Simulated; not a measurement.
# ZrOs: a two-dimensional strain map, part 2 of 2

The task, for ZrOs: strain the cell in the xy plane and along z independently.

DFT PBEsol, scalar-relativistic, plane waves, PAW.

### 15 Point p = -0.025, q = -0.050

input.yaml reads:

```yaml
crystal:
  lattice:
    - [3.181425, 0.0, 0.0]
    - [0.0, 3.181425, 0.0]
    - [0.0, 0.0, 3.09985]
  atoms:
    - { symbol: Zr, position: [0.5, 0.5, 0.5] }
    - { symbol: Os, position: [0.0, 0.0, 0.0] }
basis:
  ecutwfc: 420
kpoints:
  mp_grid: { grid: [14, 14, 14] }
hamiltonian:
  xc: pbesol
scf:
  occupations: { method: gaussian, width: 0.15 }
output:
  forces: true
  stress: true
  eigenvalues: true
```

The log of the run, cut to the lines that bear on the results:

```text
Warning: RAYON_NUM_THREADS=1 ignored (pool sized by the plan → 1); use --threads N
[...]
Pseudopotentials: kind: paw
Pseudopotential: Zr, paw, valence charge 12, recommended cutoff 420 eV (normal), Zr.paw
Pseudopotential: Os, paw, valence charge 16, recommended cutoff 420 eV (normal), Os.paw
Functional definition: PBEsol
[...]
Crystal: 2 atoms, lattice volume = 31.375 Å³
Basis set: ecut = 420 eV, 611 PW (Γ), exchange–correlation on 48×48×48 points (8 copies of the dense FFT grid, shifted against one another)
Bands: 18, of which v1, the nominal top of the filled ones, is band 14 counted from 1 (13 counted from 0)
Symmetry: 16 space group operations
Space group: P4/mmm (ITA 123), of the structure as read, at distance tolerance 3.2e-5 Å
k-points: 288 of 2744
[...]
SCF iter   1: F=—  HF=-15380.541003 eV  |F-HF|=—  |Δ(HF+E_count)|=         —  Δρ=3.03e-3  dr2=1.23e-3  ethr=1.77e-3  ⟨swp⟩=4.2  Hψ=20812  notcnv=0
[...]
SCF iter   6: F=-15380.541533 eV  HF=-15380.541533 eV  |F-HF|=1.04e-10  |Δ(HF+E_count)|=   1.51e-9  Δρ=9.32e-7  dr2=1.73e-10  ethr=1.73e-11  ⟨swp⟩=1.6  Hψ=15511  notcnv=0
[...]
SCF converged after 6 iterations
Free energy (F): -15380.541533 eV
[...]
E sigma→0 (E₀):  -15380.538834 eV
Entropy (-TS):   -0.005397 eV (-2.699 meV/atom)
Fermi energy:    22.108969 eV
[...]
--- Forces (eV/Å), atoms counted from 1 ---
  atom   1  Zr     0.00000000    -0.00000000     0.00000000
  atom   2  Os    -0.00000000     0.00000000     0.00000000
[...]
--- Stress (GPa, compression-positive) ---
       21.029951       0.000000       0.000000
        0.000000      21.029951       0.000000
        0.000000       0.000000      28.565280
  P = ⅓ Tr σ = 23.5417 GPa (235.417 kbar)
--- Band table (eV; the first three rows and the last of 288) ---
  k-point 0: bands = ["-63.8020", "-26.2334", "-23.2506", "-23.2506", "-23.2004", "-4.1168", "-4.1168", "-4.0563", "13.7713", "16.1427", "16.2134", "20.1718", "20.4696", "20.4696", "24.2810", "24.7298", "28.0442", "28.0442"]
[...]
```

Run time: 8.1 s. Hardware: 1 thread of an Arm CPU, shared host; peak memory 0.41 GiB.

### 16 Point p = -0.025, q = 0.000

Changes to input.yaml since step 15:

```diff
@@ -4,3 +4,3 @@
     - [0.0, 3.181425, 0.0]
-    - [0.0, 0.0, 3.09985]
+    - [0.0, 0.0, 3.263]
   atoms:
```

The log of the run, cut to the lines that bear on the results:

```text
[...]
SCF converged after 6 iterations
Free energy (F): -15380.705767 eV
[...]
E sigma→0 (E₀):  -15380.703405 eV
Entropy (-TS):   -0.004724 eV (-2.362 meV/atom)
Fermi energy:    20.854119 eV
[...]
--- Forces (eV/Å), atoms counted from 1 ---
  atom   1  Zr     0.00000000    -0.00000000    -0.00000000
  atom   2  Os    -0.00000000     0.00000000     0.00000000
[...]
--- Stress (GPa, compression-positive) ---
       11.000388      -0.000000       0.000000
       -0.000000      11.000388      -0.000000
        0.000000      -0.000000       4.262407
  P = ⅓ Tr σ = 8.7544 GPa (87.544 kbar)
--- Band table (eV; the first three rows and the last of 288) ---
  k-point 0: bands = ["-65.0301", "-27.6014", "-24.4747", "-24.4258", "-24.4258", "-5.5095", "-5.4647", "-5.4647", "12.7068", "15.2923", "15.3620", "19.1377", "19.1377", "19.4014", "22.9468", "23.3362", "26.4193", "26.4734"]
[...]
```

It took 11 s on 1 thread of an Arm CPU, shared host; peak memory 0.43 GiB.

### 17 p = -0.025, q = 0.050

Changes to input.yaml since step 16:

```diff
@@ -4,3 +4,3 @@
     - [0.0, 3.181425, 0.0]
-    - [0.0, 0.0, 3.263]
+    - [0.0, 0.0, 3.42615]
   atoms:
```

The log of the run, cut to the lines that bear on the results:

```text
Warning: RAYON_NUM_THREADS=1 ignored (pool sized by the plan → 1); use --threads N
[...]
[... 4 set-up lines as earlier in the session ...]
[...]
Crystal: 2 atoms, lattice volume = 34.678 Å³
Basis set: ecut = 420 eV, 675 PW (Γ), exchange–correlation on 48×48×48 points (8 copies of the dense FFT grid, shifted against one another)
Bands: 18, of which v1, the nominal top of the filled ones, is band 14 counted from 1 (13 counted from 0)
[... 1 set-up line as earlier in the session ...]
Space group: P4/mmm (ITA 123), of the structure as read, at distance tolerance 3.3e-5 Å
k-points: 288 of 2744
[...]
SCF iter   1: F=—  HF=-15380.656382 eV  |F-HF|=—  |Δ(HF+E_count)|=         —  Δρ=3.54e-3  dr2=5.13e-3  ethr=1.77e-3  ⟨swp⟩=4.0  Hψ=20734  notcnv=0
[...]
SCF iter   6: F=-15380.656398 eV  HF=-15380.656398 eV  |F-HF|=1.36e-9  |Δ(HF+E_count)|=  8.00e-10  Δρ=1.96e-6  dr2=1.81e-9  ethr=8.94e-11  ⟨swp⟩=2.1  Hψ=16333  notcnv=0
[...]
SCF converged after 6 iterations
Free energy (F): -15380.656398 eV
[...]
E sigma→0 (E₀):  -15380.652303 eV
Entropy (-TS):   -0.008190 eV (-4.095 meV/atom)
Fermi energy:    19.639353 eV
[...]
--- Forces (eV/Å), atoms counted from 1 ---
  atom   1  Zr     0.00000000    -0.00000000    -0.00000000
  atom   2  Os    -0.00000000     0.00000000     0.00000000
[...]
--- Stress (GPa, compression-positive) ---
        2.213695      -0.000000       0.000000
       -0.000000       2.213695      -0.000000
        0.000000      -0.000000     -12.147403
  P = ⅓ Tr σ = -2.5733 GPa (-25.733 kbar)
--- Band table (eV; the first three rows and the last of 288) ---
  k-point 0: bands = ["-66.1072", "-28.8802", "-25.5679", "-25.4693", "-25.4693", "-6.8260", "-6.7231", "-6.7231", "11.7600", "14.4740", "14.6498", "18.0108", "18.0108", "18.6915", "21.3322", "22.3499", "24.9106", "25.0522"]
[...]
```

Run time: 8.5 s. Hardware: 1 thread of an Arm CPU, shared host; peak memory 0.43 GiB.

### 18 At p = 0.000, q = -0.025

Changes to input.yaml since step 17:

```diff
@@ -2,5 +2,5 @@
   lattice:
-    - [3.181425, 0.0, 0.0]
-    - [0.0, 3.181425, 0.0]
-    - [0.0, 0.0, 3.42615]
+    - [3.263, 0.0, 0.0]
+    - [0.0, 3.263, 0.0]
+    - [0.0, 0.0, 3.181425]
   atoms:
```

The log of the run, cut to the lines that bear on the results:

```text
Warning: RAYON_NUM_THREADS=1 ignored (pool sized by the plan → 1); use --threads N
[...]
[... 4 set-up lines as earlier in the session ...]
[...]
Crystal: 2 atoms, lattice volume = 33.873 Å³
Basis set: ecut = 420 eV, 667 PW (Γ), exchange–correlation on 48×48×48 points (8 copies of the dense FFT grid, shifted against one another)
Bands: 18, of which v1, the nominal top of the filled ones, is band 14 counted from 1 (13 counted from 0)
[... 2 set-up lines as earlier in the session ...]
k-points: 288 of 2744
[...]
SCF iter   1: F=—  HF=-15380.734161 eV  |F-HF|=—  |Δ(HF+E_count)|=         —  Δρ=3.20e-3  dr2=1.36e-3  ethr=1.77e-3  ⟨swp⟩=4.1  Hψ=20713  notcnv=0
[...]
SCF iter   6: F=-15380.734779 eV  HF=-15380.734779 eV  |F-HF|=1.71e-10  |Δ(HF+E_count)|=   1.58e-9  Δρ=8.70e-7  dr2=2.33e-10  ethr=1.79e-11  ⟨swp⟩=1.4  Hψ=15176  notcnv=0
[...]
SCF converged after 6 iterations
Free energy (F): -15380.734779 eV
[...]
E sigma→0 (E₀):  -15380.732596 eV
Entropy (-TS):   -0.004365 eV (-2.182 meV/atom)
Fermi energy:    20.262858 eV
[...]
--- Forces (eV/Å), atoms counted from 1 ---
  atom   1  Zr     0.00000000     0.00000000     0.00000000
  atom   2  Os     0.00000000     0.00000000     0.00000000
[...]
--- Stress (GPa, compression-positive) ---
        0.194948       0.000000       0.000000
        0.000000       0.194948       0.000000
        0.000000       0.000000       7.032254
  P = ⅓ Tr σ = 2.4741 GPa (24.741 kbar)
--- Band table (eV; the first three rows and the last of 288) ---
  k-point 0: bands = ["-65.6160", "-28.2609", "-25.0348", "-25.0348", "-24.9873", "-6.1590", "-6.1590", "-6.1141", "12.2071", "14.8858", "14.9514", "18.5024", "18.7671", "18.7671", "22.2943", "22.6839", "25.6710", "25.6710"]
[...]
```

It took 8.5 s on 1 thread of an Arm CPU, shared host; peak memory 0.43 GiB.

### 19 Results of the scan

Energy above the undisturbed cell in meV/atom; points alike by symmetry are filled in, and a dash was not computed:

```
 p \ q  -0.050  -0.025  0.000  0.025  0.050
-0.050   255.1   171.1  120.5   96.0   92.1
-0.025   101.5       –   19.4      –   44.1
 0.000    39.4     4.9    0.0      –   64.2
 0.025       –       –      –      –      –
 0.050   130.9       –  158.2      –  275.0
```

Pressure in GPa:

| p \ q | -0.050 | -0.025 | 0.000 | 0.025 | 0.050 |
| --- | --- | --- | --- | --- | --- |
| -0.050 | 41.7 | 32.2 | 23.8 | 16.4 | 9.8 |
| -0.025 | 23.5 | – | 8.8 | – | -2.6 |
| 0.000 | 9.0 | 2.5 | -3.2 | – | -12.4 |
| 0.025 | – | – | – | – | – |
| 0.050 | -11.4 | – | -19.8 | – | -25.8 |

### 20 Results

What follows sums up all 2 parts.

```
                         quantity                                      value
                    highest point  275.0 meV/atom at (p, q) = (0.050, 0.050)
lowest point away from the origin            4.9 meV/atom at (0.000, -0.025)
```

**Reading.** No computed point lies below the origin. At |p| = |q| = 0.050, points where p and q have the same sign cost 265.0 meV/atom on average, those of opposite sign 111.5: stretching in the plane is cheaper with a contraction along z. The runs treat Os without spin-orbit coupling.
